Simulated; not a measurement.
# MgB2: response to strain

Aim: deform MgB2 (zz strain of -1 %) and compute stress, forces and field gradients with LAPW, PAW and all-electron datasets made for the crystal.

Program: an electronic-structure code. Level of theory: DFT LDA, scalar-relativistic. These are calculated values, not measurements.

**1. The starting structure**

The structure is hexagonal, space group P6/mmm (No. 191). The conventional cell has a = 3.085 Å, b = 3.085 Å, c = 3.523 Å, α = 90.00°, β = 90.00°, γ = 120.00°. Around Mg (site symmetry 6/mmm) lie 12 B at 2.51 Å. B (site symmetry -6m2) has 3 B at 1.78 Å and 6 Mg at 2.51 Å in its first shell of neighbours.

Structure file:

```
Mg B
1.0
     3.08500    0.00000    0.00000
    -1.54250    2.67169    0.00000
     0.00000    0.00000    3.52300
Mg B
1 2
Direct
  0.00000 0.00000 0.00000
  0.33333 0.66667 0.50000
  0.66667 0.33333 0.50000
```

Atoms are numbered in the order of the input: Mg1, B2, B3.

**2. After the deformation**

Space group P6/mmm before, P6/mmm after.

**3. LAPW, all electrons**

The input, input.yaml:

```yaml
crystal:
  lattice:
    - [3.0850007055, 0.0, 0.0]
    - [-1.5425003528, 2.6716889817, 0.0]
    - [0.0, 0.0, 3.48777]
  atoms:
    - { symbol: Mg, position: [0.0, 0.0, 0.0] }
    - { symbol: B, position: [0.3333333333, 0.6666666667, 0.5] }
    - { symbol: B, position: [0.6666666667, 0.3333333333, 0.5] }
kpoints:
  mp_grid: { grid: [15, 15, 12] }
  band_path:
    path:
      - [0.0, 0.0, 0.0]
      - [0.5, 0.0, 0.0]
      - [0.3333333333, 0.3333333333, 0.0]
      - [0.0, 0.0, 0.0]
      - [0.0, 0.0, 0.5]
      - [0.5, 0.0, 0.5]
      - [0.3333333333, 0.3333333333, 0.5]
      - [0.0, 0.0, 0.5]
      - [0.5, 0.0, 0.5]
    npoints: 5
scf:
  occupations: { method: fermi_dirac, width: 0.05 }
hamiltonian:
  xc: lda
  pseudopotentials: { kind: all_electron, lapw: { basis_error: 0.0005 } }
output:
  forces: true
  stress: true
  eigenvalues: true
```

Command:

```
dft run input.yaml --threads 1 --pin off --max-ram 4096MiB --backend cpu --events-out ev --progress --plain --runs-dir out
```

Standard output (excerpt; [...] marks lines left out):

```text
LAPW: plane waves up to 9.305 Å⁻¹, error target 5.0e-4 eV per atom; small_component_spin mean_spin; B in spheres of 0.891 Å, 5 of its electrons in bands, Dirac shells []; Mg in spheres of 1.085 Å, 10 of its electrons in bands, Dirac shells []
[...]
Pseudopotentials: kind: all_electron
Pseudopotential: Mg, LAPW, valence charge 10, Koelling and Harmon's equation, gaussian nucleus
Pseudopotential: B, LAPW, valence charge 5, Koelling and Harmon's equation, gaussian nucleus
Functional definition: SPW92
[...]
Crystal: 3 atoms, lattice volume = 28.747 Å³
Basis set: ecut = 329.91267645251486 eV, 389 PW (Γ), exchange–correlation at level 2
Bands: 14, of which v1, the nominal top of the filled ones, is band 10 counted from 1 (9 counted from 0)
Symmetry: 24 space group operations
Space group: P6/mmm (ITA 191), of the structure as read, at distance tolerance 3.1e-5 Å
k-points: 189 of 2700
[...]
SCF iter   1: F=—  HF=-6771.622927 eV  |F-HF|=—  |Δ(HF+E_count)|=         —  Δρ=8.75e-2  dr2=4.19e0  ethr=2.09e-2  ⟨swp⟩=2.0  Hψ=19118  notcnv=0
[...]
SCF iter   8: F=-6769.838923 eV  HF=-6769.838923 eV  |F-HF|=5.59e-9  |Δ(HF+E_count)|=   1.61e-7  Δρ=3.48e-6  dr2=5.90e-9  ethr=2.05e-9  ⟨swp⟩=3.0  Hψ=6818  notcnv=0
[...]
NSCF: frozen V_eff on 41 k-points
SCF converged after 8 iterations
Free energy (F): -6769.838923 eV
[...]
E sigma→0 (E₀):  -6769.835507 eV
Entropy (-TS):   -0.006832 eV (-2.277 meV/atom)
Fermi energy:    9.053671 eV
[...]
--- Forces (eV/Å), atoms counted from 1 ---
  atom   1  Mg     0.00000000     0.00000000     0.00000000
  atom   2  B     -0.00000000    -0.00000000    -0.00000000
  atom   3  B     -0.00000000     0.00000000     0.00000000
[...]
--- Stress (GPa, compression-positive) ---
       -8.099778       0.000000       0.000000
        0.000000      -8.099778       0.000000
        0.000000       0.000000      -3.607351
  P = ⅓ Tr σ = -6.6023 GPa (-66.023 kbar)
--- Band table (eV; the first three rows and the last of 189) ---
  k-point 0: bands = ["-160.9430", "-160.9286", "-65.3769", "-32.7917", "-32.7917", "-32.7841", "-3.2758", "6.2274", "9.3726", "9.3726", "10.9038", "15.2669", "15.2669", "17.2150"]
[...]
```

Wall time 26 s (1 thread of Arm Neoverse V2, shared host); peak memory 0.5 GiB.

This run gives: pressure -6.60 GPa; no gap.

**4. Frozen-core PAW**

The input, input.yaml:

```yaml
crystal:
  lattice:
    - [3.0850007055, 0.0, 0.0]
    - [-1.5425003528, 2.6716889817, 0.0]
    - [0.0, 0.0, 3.48777]
  atoms:
    - { symbol: Mg, position: [0.0, 0.0, 0.0] }
    - { symbol: B, position: [0.3333333333, 0.6666666667, 0.5] }
    - { symbol: B, position: [0.6666666667, 0.3333333333, 0.5] }
kpoints:
  mp_grid: { grid: [15, 15, 12] }
scf:
  occupations: { method: fermi_dirac, width: 0.05 }
hamiltonian:
  xc: lda
  pseudopotentials: { kind: paw }
output:
  forces: true
  stress: true
  eigenvalues: true
  efg: { contact_densities: true }
  write_density: true
  write_potential: true
  elf: true
  volumetric_format: npy
```

Command:

```
dft run input.yaml --threads 1 --pin off --max-ram 4096MiB --backend cpu --events-out ev --progress --plain --runs-dir out
```

Standard output (excerpt; [...] marks lines left out):

```text
[...]
Pseudopotentials: kind: paw
Pseudopotential: Mg, paw, valence charge 10, recommended cutoff 420 eV (normal)
Pseudopotential: B, paw, valence charge 3, recommended cutoff 420 eV (normal)
[... 1 set-up line as earlier in the session ...]
[...]
Crystal: 3 atoms, lattice volume = 28.747 Å³
Basis set: ecut = 420 eV, 563 PW (Γ)
Bands: 12, of which v1, the nominal top of the filled ones, is band 8 counted from 1 (7 counted from 0)
[... 2 set-up lines as earlier in the session ...]
k-points: 189 of 2700
[...]
SCF iter   1: F=—  HF=-2201.580693 eV  |F-HF|=—  |Δ(HF+E_count)|=         —  Δρ=6.46e-3  dr2=4.43e-3  ethr=1.77e-3  ⟨swp⟩=5.2  Hψ=12295  notcnv=0
[...]
SCF iter   6: F=-2201.576466 eV  HF=-2201.576466 eV  |F-HF|=2.16e-8  |Δ(HF+E_count)|=   2.55e-7  Δρ=1.56e-5  dr2=6.17e-8  ethr=6.25e-10  ⟨swp⟩=6.5  Hψ=12674  notcnv=0
[...]
--- Stress (GPa, compression-positive) ---
       -8.074716       0.000000       0.000000
        0.000000      -8.074716       0.000000
        0.000000       0.000000      -3.642941
  P = ⅓ Tr σ = -6.5975 GPa (-65.975 kbar)
--- PAW observables at the nuclei: V_zz in 10²¹ V/m², potentials from the cell's mean, atoms counted from 1 ---
  atom   1  Mg V_zz =    -0.264900   η = 0.0000   by run symmetry: allowed
            electrostatic potential = -1102.561674 V   contact ρ = 7714.382919 e/Å³
  atom   2  B  V_zz =    +1.735960   η = 0.0000   by run symmetry: allowed
            electrostatic potential = -326.050793 V   contact ρ = 475.829178 e/Å³
  atom   3  B  V_zz =    +1.735960   η = 0.0000   by run symmetry: allowed
            electrostatic potential = -326.050793 V   contact ρ = 475.829178 e/Å³
--- Band table (eV; the first three rows and the last of 189) ---
  k-point 0: bands = ["-65.3395", "-32.7622", "-32.7622", "-32.7525", "-3.2341", "6.2716", "9.4181", "9.4181", "10.9461", "15.3105", "15.3105", "17.2559"]
[...]
```

Wall time 4.9 s (1 thread of Arm Neoverse V2, shared host); peak memory 0.34 GiB.

This run gives: pressure -6.60 GPa; no gap; Vzz Mg1 -0.26 (η = 0.00), B2 1.74 (η = 0.00) (10²¹ V/m²).

Density in a lattice plane of the grid's cell (edges 3.09 and 3.09 Å, at 0.500 of the third edge), which holds B.

Ten even steps from ' ' (0.11 e/Å³) to '@' (0.88 e/Å³):
```
        ..::--==**##%%@@@@%%##++==--::..        
    ....::--==**##%%@@@@@@%%**++==::::..        
  ....::--==++##%%@@@@@@@@##**++--::::....      
..::::--==**####%%%%%%%%%%##**++--::::..........
::--==++**####****++****####**++==--::::::..::::
====++######**==----++##%%##**++====------------
++**##%%%%##++----==**%%@@%%##**++++==========++
##%%%%@@@@##++==++**%%@@@@%%####****++++++******
%%@@@@@@@@%%****##@@@@@@@@%%%%%%############%%%%
@@@@@@@@%%%%##%%%%@@@@@@@@@@@@@@%%%%##%%%%@@@@@@
%%%%%%############%%%%%%@@@@@@@@##****%%@@@@@@@@
##******++++++****####%%@@@@%%**++==++##@@@@%%%%
++++==========++++**##%%@@%%**==----++##%%%%##**
==------------====++**##%%##++----==**######++==
::::::..::::::--==++**####****++****####**++==--
............::::--++**##%%%%%%%%%%####**==--::::
        ....::::--++**##@@@@@@@@%%##++==--::....
          ..::::==++**%%@@@@@@%%##**==--::....  
          ..::--==++##%%@@@@%%##**==--::..      
        ....::--++**##%%@@%%##**++--::....      
```
Columns run along the first of these edges and rows up along the second, over one cell in 24 and 20 even steps from the bottom left corner. Atoms in the plane (fractional): B at (0.33, 0.67), B at (0.67, 0.33).

ELF in the same plane.

Ten even steps from '0' (0.01) to '9' (0.92):
```
011235678999999876432110
112345678888888765432111
233456666666666665432212
345665543333456665443233
566664310001346666544444
777753100001467877655566
888752000014688887666677
999852000146899987666788
999853112478999976556789
999854345899999854345899
998765567999987421135899
988766678999864100025899
877666678888641000025788
766555677876410000135777
544444566664310001346666
333234456665433334556654
221223456666666666665433
111123456788888887654321
001123467899999987653211
001124578999999987542110
```
Columns run along the first of these edges and rows up along the second, over one cell in 24 and 20 even steps from the bottom left corner. Atoms in the plane (fractional): B at (0.33, 0.67), B at (0.67, 0.33).

Both are smooth fields of the valence electrons: close to the nuclei they are not physical.

Outside the cores ELF peaks at 0.92 on the B–B line, 0.9 Å from B.

**5. All-electron PAW on datasets made for the crystal**

Edit input.yaml of step 4 so:

```diff
@@ -15,3 +15,3 @@
   xc: lda
-  pseudopotentials: { kind: paw }
+  pseudopotentials: { kind: all_electron, datasets: crystal }
 output:
@@ -21,5 +21 @@
   efg: { contact_densities: true }
-  write_density: true
-  write_potential: true
-  elf: true
-  volumetric_format: npy
```

Command:

```
dft run input.yaml --threads 1 --pin off --max-ram 4096MiB --backend cpu --events-out ev --progress --plain --runs-dir out
```

Standard output (excerpt; [...] marks lines left out):

```text
[...]
[... 1 set-up line as earlier in the session ...]
Pseudopotential: Mg, paw, valence charge 10, recommended cutoff 320 eV (normal), Koelling and Harmon's equation, gaussian nucleus
Pseudopotential: B, paw, valence charge 3, recommended cutoff 320 eV (normal), Koelling and Harmon's equation, gaussian nucleus
[... 1 set-up line as earlier in the session ...]
[...]
Crystal: 3 atoms, lattice volume = 28.747 Å³
Basis set: ecut = 320 eV, 365 PW (Γ)
Bands: 8, of which v1, the nominal top of the filled ones, is band 4 counted from 1 (3 counted from 0)
[... 2 set-up lines as earlier in the session ...]
k-points: 189 of 2700
[...]
SCF iter   1: F=—  HF=-6771.112329 eV  |F-HF|=—  |Δ(HF+E_count)|=         —  Δρ=9.18e-2  dr2=4.12e0  ethr=5.04e-2  ⟨swp⟩=2.0  Hψ=8588  notcnv=0
[...]
--- Stress (GPa, compression-positive) ---
       -8.100052       0.000000       0.000000
        0.000000      -8.100052       0.000000
        0.000000       0.000000      -3.608708
  P = ⅓ Tr σ = -6.6029 GPa (-66.029 kbar)
  It holds what live shells' own plane waves past their cutoff add
--- PAW observables at the nuclei: V_zz in 10²¹ V/m², potentials from the cell's mean, atoms counted from 1 ---
  atom   1  Mg V_zz =    -0.265157   η = 0.0000   by run symmetry: allowed
            electrostatic potential = -1100.605116 V   contact ρ = 7718.651605 e/Å³
  atom   2  B  V_zz =    +1.755075   η = 0.0000   by run symmetry: allowed
            electrostatic potential = -324.075536 V   contact ρ = 475.857541 e/Å³
  atom   3  B  V_zz =    +1.755075   η = 0.0000   by run symmetry: allowed
            electrostatic potential = -324.075536 V   contact ρ = 475.857541 e/Å³
--- Band table (eV; the first three rows and the last of 189) ---
  k-point 0: bands = ["-3.2759", "6.2273", "9.3725", "9.3725", "10.9037", "15.2668"]
[...]
```

Run time: 9.5 s. Hardware: 1 thread of Arm Neoverse V2, shared host; peak memory 0.48 GiB.

Read from it: pressure -6.60 GPa; no gap; Vzz Mg1 -0.27 (η = 0.00), B2 1.76 (η = 0.00) (10²¹ V/m²).

**6. Stress and forces compared**

Stress (GPa, compression positive):

| method | xx | yy | zz | yz | xz | xy |
| --- | --- | --- | --- | --- | --- | --- |
| LAPW | -8.10 | -8.10 | -3.61 | 0.00 | 0.00 | 0.00 |
| PAW | -8.07 | -8.07 | -3.64 | 0.00 | 0.00 | 0.00 |
| crystal datasets | -8.10 | -8.10 | -3.61 | 0.00 | 0.00 | 0.00 |

| method | pressure (GPa) | Vzz Mg1 (10²¹ V/m²) | Vzz B2 (10²¹ V/m²) | SCF cycles, by the record's count |
| --- | --- | --- | --- | --- |
| LAPW | -6.60 | – | – | 8 |
| PAW | -6.60 | -0.26 | 1.74 | 6 |
| crystal datasets | -6.60 | -0.27 | 1.76 | 7 |

**7. What came out**

| quantity | value |
| --- | --- |
| pressure | LAPW -6.60, PAW -6.60, crystal datasets -6.60 GPa |
| largest shear or deviatoric stress (LAPW) | 2.99 GPa |

In words: The largest part of the stress beyond the pressure is 2.99 GPa in size, in the zz component; the atoms are carried along and not relaxed. No run of the undeformed cell stands beside it, so pressure and stress hold what the given cell had before the change, as far as its symmetry allows. PAW: stress within 0.04 GPa of LAPW. Crystal datasets: stress within 0.01 GPa of LAPW.
